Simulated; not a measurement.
# ZrCH3+ (quintet): PBE, revPBE, r2SCAN, B97M-V, PBE0, B3LYP over vertical gaps between states and displaced geometries, def2-SVP

How well do these functionals follow the top wave-function level for ZrCH3+ (quintet) over vertical gaps between states and displaced geometries?

Program: an electronic-structure code, Gaussian basis. Level of theory: def2-SVP, all electrons in the functionals. These are calculated values, not measurements.

To be run: PBE, revPBE, r2SCAN, B97M-V, PBE0, B3LYP, at charge 1, quintet; charge 1, triplet; charge 1, septet; displaced geometry v1; displaced geometry v2 (not every functional at every point).

12 further runs of the same task are left out: 3 that didn't finish, 9 set aside as unsound or not needed.

### 1 The system

The geometry is a PBE0/def2-TZVP stationary point (not a proven minimum). No spin-orbit coupling is included. Elements past krypton take def2 core potentials.

5 atoms, charge 1, spin multiplicity 5.

Atoms are counted from 1 here; the program's logs count them from 0.

Bond lengths: Zr1–C2 2.516 Å, C2–H3 1.089 Å, C2–H4 1.089 Å, C2–H5 1.089 Å. Angles: Zr1–C2–H3 96.2°, Zr1–C2–H4 96.2°, Zr1–C2–H5 96.2°, H3–C2–H4 118.8°, H3–C2–H5 118.8°, H4–C2–H5 118.8°.

No dispersion term is added; B97M-V holds VV10 nonlocal correlation. B3LYP takes the VWN-RPA correlation.

The geometry shown and the zero of energy belong to the point charge 1, quintet. The yardstick, UCCSD(T), and other wave-function levels (R restricted, U unrestricted, valence and pair active spaces) come from earlier runs.

### 2 PBE, charge 1, quintet

Input file in.yaml:

```yaml
crystal:
  periodic: [false, false, false]
  atoms:
    - {symbol: Zr, position_ang: [-0.359400, -0.000644, -0.001303]}
    - {symbol: C, position_ang: [2.157000, 0.003864, 0.007818]}
    - {symbol: H, position_ang: [2.276785, -1.078924, 0.014507]}
    - {symbol: H, position_ang: [2.270499, 0.550991, 0.943015]}
    - {symbol: H, position_ang: [2.277318, 0.540158, -0.932785]}
basis:
  gaussian: {orbitals: def2-SVP}
total_charge: 1
magnetization: {spin_polarized: true, initial_magnetization: 4}
hamiltonian: {xc: {name: PBE}}
output: {orbitals: {seedname: orbitals}}
```

Started as:

```
dft run in.yaml --threads 1 --pin off --events-out ev --progress --plain --max-ram 2393MiB
```

The program printed, cut to the lines that bear on the results:

```text
Functional definition: PBE
  name "PBE"
  cite "Perdew, Burke & Ernzerhof, Phys. Rev. Lett. 77, 3865 (1996) doi:10.1103/PhysRevLett.77.3865"
  parent pbe
[...]
610 factors; their error is unknown
[...]
mean field -2351.85785455 eV, -86.4291820081 hartree, gradient 7.7e-6 eV, S^2 6.003066; 12 other end points of the search recorded, 0 dependent functions left out
reference -2351.85790654 eV, -86.4291839189 hartree; 12, 8 occupied and 48, 52 virtual orbitals, 610 factors
Total energy: -2351.85790654 eV, -86.4291839189 hartree
```

Wall time 23 s (1 thread of Arm Neoverse V2, shared host).

From the report: ⟨S²⟩ of the determinant 6.003 (pure quintet: 6.00).

### 3 PBE, charge 1, triplet

in.yaml, as its differences from that of step 2:

```diff
@@ -11,3 +11,3 @@
 total_charge: 1
-magnetization: {spin_polarized: true, initial_magnetization: 4}
+magnetization: {spin_polarized: true, initial_magnetization: 2}
 hamiltonian: {xc: {name: PBE}}
```

Same command.

The program printed, cut to the lines that bear on the results:

```text
Functional definition: PBE
  name "PBE"
  cite "Perdew, Burke & Ernzerhof, Phys. Rev. Lett. 77, 3865 (1996) doi:10.1103/PhysRevLett.77.3865"
  parent pbe
[...]
610 factors; their error is unknown
[...]
mean field -2353.27247064 eV, -86.4811681905 hartree, gradient 5.8e-6 eV, S^2 2.011417; 6 other end points of the search recorded, 0 dependent functions left out
reference -2353.27251762 eV, -86.4811699171 hartree; 11, 9 occupied and 49, 51 virtual orbitals, 610 factors
Total energy: -2353.27251762 eV, -86.4811699171 hartree
```

Run time: 46 s. Hardware: 1 thread of Arm Neoverse V2, shared host.

From the report: ⟨S²⟩ of the determinant 2.011 (pure triplet: 2.00).

From charge 1, quintet: -1.415 eV.

### 4 PBE, charge 1, septet

in.yaml, as its differences from that of step 3:

```diff
@@ -11,3 +11,3 @@
 total_charge: 1
-magnetization: {spin_polarized: true, initial_magnetization: 2}
+magnetization: {spin_polarized: true, initial_magnetization: 6}
 hamiltonian: {xc: {name: PBE}}
```

Launched as before.

The program printed, cut to the lines that bear on the results:

```text
Functional definition: PBE
  name "PBE"
  cite "Perdew, Burke & Ernzerhof, Phys. Rev. Lett. 77, 3865 (1996) doi:10.1103/PhysRevLett.77.3865"
  parent pbe
[...]
610 factors; their error is unknown
[...]
mean field -2342.02857913 eV, -86.0679627989 hartree, gradient 4.0e-6 eV, S^2 12.003308; 9 other end points of the search recorded, 0 dependent functions left out
reference -2342.02864693 eV, -86.0679652908 hartree; 13, 7 occupied and 47, 53 virtual orbitals, 610 factors
Total energy: -2342.02864693 eV, -86.0679652908 hartree
```

Wall time 43 s (1 thread of Arm Neoverse V2, shared host).

From the report: ⟨S²⟩ of the determinant 12.003 (pure septet: 12.00).

From charge 1, quintet: +9.829 eV.

### 5 PBE, displaced geometry v1

Input file in.yaml:

```yaml
crystal:
  periodic: [false, false, false]
  atoms:
    - {symbol: Zr, position_ang: [-0.358295, 0.000991, 0.001411]}
    - {symbol: C, position_ang: [2.157272, -0.010644, -0.000621]}
    - {symbol: H, position_ang: [2.325020, -1.034122, -0.036545]}
    - {symbol: H, position_ang: [2.215958, 0.532979, 0.921765]}
    - {symbol: H, position_ang: [2.180393, 0.538325, -1.005524]}
basis:
  gaussian: {orbitals: def2-SVP}
total_charge: 1
magnetization: {spin_polarized: true, initial_magnetization: 4}
hamiltonian: {xc: {name: PBE}}
output: {orbitals: {seedname: orbitals}}
```

Launched as before.

The program printed, cut to the lines that bear on the results:

```text
Functional definition: PBE
  name "PBE"
  cite "Perdew, Burke & Ernzerhof, Phys. Rev. Lett. 77, 3865 (1996) doi:10.1103/PhysRevLett.77.3865"
  parent pbe
[...]
610 factors; their error is unknown
[...]
mean field -2351.73491776 eV, -86.4246641643 hartree, gradient 2.5e-6 eV, S^2 6.003165; 10 other end points of the search recorded, 0 dependent functions left out
reference -2351.73496978 eV, -86.4246660761 hartree; 12, 8 occupied and 48, 52 virtual orbitals, 610 factors
Total energy: -2351.73496978 eV, -86.4246660761 hartree
```

It took 15 s on 1 thread of Arm Neoverse V2, shared host.

From the report: ⟨S²⟩ of the determinant 6.003 (pure quintet: 6.00).

From charge 1, quintet: +0.123 eV.

### 6 PBE, displaced geometry v2

Input file in.yaml:

```yaml
crystal:
  periodic: [false, false, false]
  atoms:
    - {symbol: Zr, position_ang: [-0.338851, 0.000324, -0.002080]}
    - {symbol: C, position_ang: [2.012675, 0.013206, 0.018635]}
    - {symbol: H, position_ang: [2.209079, -1.102006, 0.017144]}
    - {symbol: H, position_ang: [2.285903, 0.472639, 0.963866]}
    - {symbol: H, position_ang: [2.189663, 0.442673, -1.014818]}
basis:
  gaussian: {orbitals: def2-SVP}
total_charge: 1
magnetization: {spin_polarized: true, initial_magnetization: 4}
hamiltonian: {xc: {name: PBE}}
output: {orbitals: {seedname: orbitals}}
```

Launched as before.

The program printed, cut to the lines that bear on the results:

```text
Functional definition: PBE
  name "PBE"
  cite "Perdew, Burke & Ernzerhof, Phys. Rev. Lett. 77, 3865 (1996) doi:10.1103/PhysRevLett.77.3865"
  parent pbe
[...]
610 factors; their error is unknown
[...]
mean field -2351.70190628 eV, -86.4234510151 hartree, gradient 8.9e-6 eV, S^2 6.002968; 10 other end points of the search recorded, 0 dependent functions left out
reference -2351.70195936 eV, -86.4234529655 hartree; 12, 8 occupied and 48, 52 virtual orbitals, 610 factors
Total energy: -2351.70195936 eV, -86.4234529655 hartree
```

It took 13 s on 1 thread of Arm Neoverse V2, shared host.

From the report: ⟨S²⟩ of the determinant 6.003 (pure quintet: 6.00).

From charge 1, quintet: +0.156 eV.

### 7 revPBE, charge 1, quintet

Input file in.yaml:

```yaml
crystal:
  periodic: [false, false, false]
  atoms:
    - {symbol: Zr, position_ang: [-0.359400, -0.000644, -0.001303]}
    - {symbol: C, position_ang: [2.157000, 0.003864, 0.007818]}
    - {symbol: H, position_ang: [2.276785, -1.078924, 0.014507]}
    - {symbol: H, position_ang: [2.270499, 0.550991, 0.943015]}
    - {symbol: H, position_ang: [2.277318, 0.540158, -0.932785]}
basis:
  gaussian: {orbitals: def2-SVP}
total_charge: 1
magnetization: {spin_polarized: true, initial_magnetization: 4}
hamiltonian: {xc: {name: revPBE}}
```

The command is unchanged.

The program printed, cut to the lines that bear on the results:

```text
Functional definition: revPBE
  name "revPBE"
  cite "Zhang & Yang, Phys. Rev. Lett. 80, 890 (1998) doi:10.1103/PhysRevLett.80.890"
  cite "Perdew, Burke & Ernzerhof, Phys. Rev. Lett. 77, 3865 (1996) doi:10.1103/PhysRevLett.77.3865"
[...]
610 factors; their error is unknown
[...]
mean field -2354.20935622 eV, -86.5155981008 hartree, gradient 8.5e-6 eV, S^2 6.003515; 12 other end points of the search recorded, 0 dependent functions left out
reference -2354.20942063 eV, -86.5156004677 hartree; 12, 8 occupied and 48, 52 virtual orbitals, 610 factors
Total energy: -2354.20942063 eV, -86.5156004677 hartree
```

It took 22 s on 1 thread of Arm Neoverse V2, shared host.

From the report: ⟨S²⟩ of the determinant 6.004 (pure quintet: 6.00).

### 8 revPBE, charge 1, septet

in.yaml, as its differences from that of step 7:

```diff
@@ -11,3 +11,3 @@
 total_charge: 1
-magnetization: {spin_polarized: true, initial_magnetization: 4}
+magnetization: {spin_polarized: true, initial_magnetization: 6}
 hamiltonian: {xc: {name: revPBE}}
```

Launched as before.

The program printed, cut to the lines that bear on the results:

```text
Functional definition: revPBE
  name "revPBE"
  cite "Zhang & Yang, Phys. Rev. Lett. 80, 890 (1998) doi:10.1103/PhysRevLett.80.890"
  cite "Perdew, Burke & Ernzerhof, Phys. Rev. Lett. 77, 3865 (1996) doi:10.1103/PhysRevLett.77.3865"
[...]
610 factors; their error is unknown
[...]
mean field -2344.33230339 eV, -86.1526231040 hartree, gradient 5.8e-7 eV, S^2 12.003720; 7 other end points of the search recorded, 0 dependent functions left out
reference -2344.33238768 eV, -86.1526262015 hartree; 13, 7 occupied and 47, 53 virtual orbitals, 610 factors
Total energy: -2344.33238768 eV, -86.1526262015 hartree
```

Wall time 34 s (1 thread of Arm Neoverse V2, shared host).

From the report: ⟨S²⟩ of the determinant 12.004 (pure septet: 12.00).

From charge 1, quintet: +9.877 eV.

### 9 revPBE, displaced geometry v2

Input file in.yaml:

```yaml
crystal:
  periodic: [false, false, false]
  atoms:
    - {symbol: Zr, position_ang: [-0.338851, 0.000324, -0.002080]}
    - {symbol: C, position_ang: [2.012675, 0.013206, 0.018635]}
    - {symbol: H, position_ang: [2.209079, -1.102006, 0.017144]}
    - {symbol: H, position_ang: [2.285903, 0.472639, 0.963866]}
    - {symbol: H, position_ang: [2.189663, 0.442673, -1.014818]}
basis:
  gaussian: {orbitals: def2-SVP}
total_charge: 1
magnetization: {spin_polarized: true, initial_magnetization: 4}
hamiltonian: {xc: {name: revPBE}}
```

Same command.

The program printed, cut to the lines that bear on the results:

```text
Functional definition: revPBE
  name "revPBE"
  cite "Zhang & Yang, Phys. Rev. Lett. 80, 890 (1998) doi:10.1103/PhysRevLett.80.890"
  cite "Perdew, Burke & Ernzerhof, Phys. Rev. Lett. 77, 3865 (1996) doi:10.1103/PhysRevLett.77.3865"
[...]
610 factors; their error is unknown
[...]
mean field -2354.02953571 eV, -86.5089898188 hartree, gradient 6.1e-6 eV, S^2 6.003406; 10 other end points of the search recorded, 0 dependent functions left out
reference -2354.02960153 eV, -86.5089922376 hartree; 12, 8 occupied and 48, 52 virtual orbitals, 610 factors
Total energy: -2354.02960153 eV, -86.5089922376 hartree
```

Wall time 14 s (1 thread of Arm Neoverse V2, shared host).

From the report: ⟨S²⟩ of the determinant 6.003 (pure quintet: 6.00).

From charge 1, quintet: +0.180 eV.

### 10 r2SCAN, charge 1, quintet

Input file in.yaml:

```yaml
crystal:
  periodic: [false, false, false]
  atoms:
    - {symbol: Zr, position_ang: [-0.359400, -0.000644, -0.001303]}
    - {symbol: C, position_ang: [2.157000, 0.003864, 0.007818]}
    - {symbol: H, position_ang: [2.276785, -1.078924, 0.014507]}
    - {symbol: H, position_ang: [2.270499, 0.550991, 0.943015]}
    - {symbol: H, position_ang: [2.277318, 0.540158, -0.932785]}
basis:
  gaussian: {orbitals: def2-SVP}
total_charge: 1
magnetization: {spin_polarized: true, initial_magnetization: 4}
hamiltonian: {xc: {name: r2SCAN}}
```

Same command.

The program printed, cut to the lines that bear on the results:

```text
Functional definition: r2SCAN
  name "r2SCAN"
  cite "Furness, Kaplan, Ning, Perdew & Sun, J. Phys. Chem. Lett. 11, 8208 (2020) doi:10.1021/acs.jpclett.0c02405"
  cite "Furness, Kaplan, Ning, Perdew & Sun, J. Phys. Chem. Lett. 11, 9248 (2020) doi:10.1021/acs.jpclett.0c03077"
  parent r2scan
[...]
610 factors; their error is unknown
[...]
mean field -2353.50007229 eV, -86.4895323970 hartree, gradient 9.1e-6 eV, S^2 6.006273; 12 other end points of the search recorded, 0 dependent functions left out
reference -2353.50009252 eV, -86.4895331404 hartree; 12, 8 occupied and 48, 52 virtual orbitals, 610 factors
Total energy: -2353.50009252 eV, -86.4895331404 hartree
```

Run time: 52 s. Hardware: 1 thread of Arm Neoverse V2, shared host.

From the report: ⟨S²⟩ of the determinant 6.006 (pure quintet: 6.00).

### 11 r2SCAN, charge 1, triplet

in.yaml, as its differences from that of step 10:

```diff
@@ -11,3 +11,3 @@
 total_charge: 1
-magnetization: {spin_polarized: true, initial_magnetization: 4}
+magnetization: {spin_polarized: true, initial_magnetization: 2}
 hamiltonian: {xc: {name: r2SCAN}}
```

The command is unchanged.

The program printed, cut to the lines that bear on the results:

```text
Functional definition: r2SCAN
  name "r2SCAN"
  cite "Furness, Kaplan, Ning, Perdew & Sun, J. Phys. Chem. Lett. 11, 8208 (2020) doi:10.1021/acs.jpclett.0c02405"
  cite "Furness, Kaplan, Ning, Perdew & Sun, J. Phys. Chem. Lett. 11, 9248 (2020) doi:10.1021/acs.jpclett.0c03077"
  parent r2scan
[...]
610 factors; their error is unknown
[...]
mean field -2354.52474466 eV, -86.5271884119 hartree, gradient 7.0e-6 eV, S^2 2.037920; 2 other end points of the search recorded, 0 dependent functions left out
reference -2354.52476297 eV, -86.5271890849 hartree; 11, 9 occupied and 49, 51 virtual orbitals, 610 factors
Total energy: -2354.52476297 eV, -86.5271890849 hartree
```

It took 89 s on 1 thread of Arm Neoverse V2, shared host.

From the report: ⟨S²⟩ of the determinant 2.038 (pure triplet: 2.00).

From charge 1, quintet: -1.025 eV.

### 12 r2SCAN, charge 1, septet

in.yaml, as its differences from that of step 11:

```diff
@@ -11,3 +11,3 @@
 total_charge: 1
-magnetization: {spin_polarized: true, initial_magnetization: 2}
+magnetization: {spin_polarized: true, initial_magnetization: 6}
 hamiltonian: {xc: {name: r2SCAN}}
```

Same command.

The program printed, cut to the lines that bear on the results:

```text
Functional definition: r2SCAN
  name "r2SCAN"
  cite "Furness, Kaplan, Ning, Perdew & Sun, J. Phys. Chem. Lett. 11, 8208 (2020) doi:10.1021/acs.jpclett.0c02405"
  cite "Furness, Kaplan, Ning, Perdew & Sun, J. Phys. Chem. Lett. 11, 9248 (2020) doi:10.1021/acs.jpclett.0c03077"
  parent r2scan
[...]
610 factors; their error is unknown
[...]
mean field -2343.52764645 eV, -86.1230525071 hartree, gradient 4.5e-6 eV, S^2 12.007378; 11 other end points of the search recorded, 0 dependent functions left out
reference -2343.52767927 eV, -86.1230537130 hartree; 13, 7 occupied and 47, 53 virtual orbitals, 610 factors
Total energy: -2343.52767927 eV, -86.1230537130 hartree
```

Run time: 83 s. Hardware: 1 thread of Arm Neoverse V2, shared host.

From the report: ⟨S²⟩ of the determinant 12.007 (pure septet: 12.00).

From charge 1, quintet: +9.972 eV.

[end of part 1 of 3]
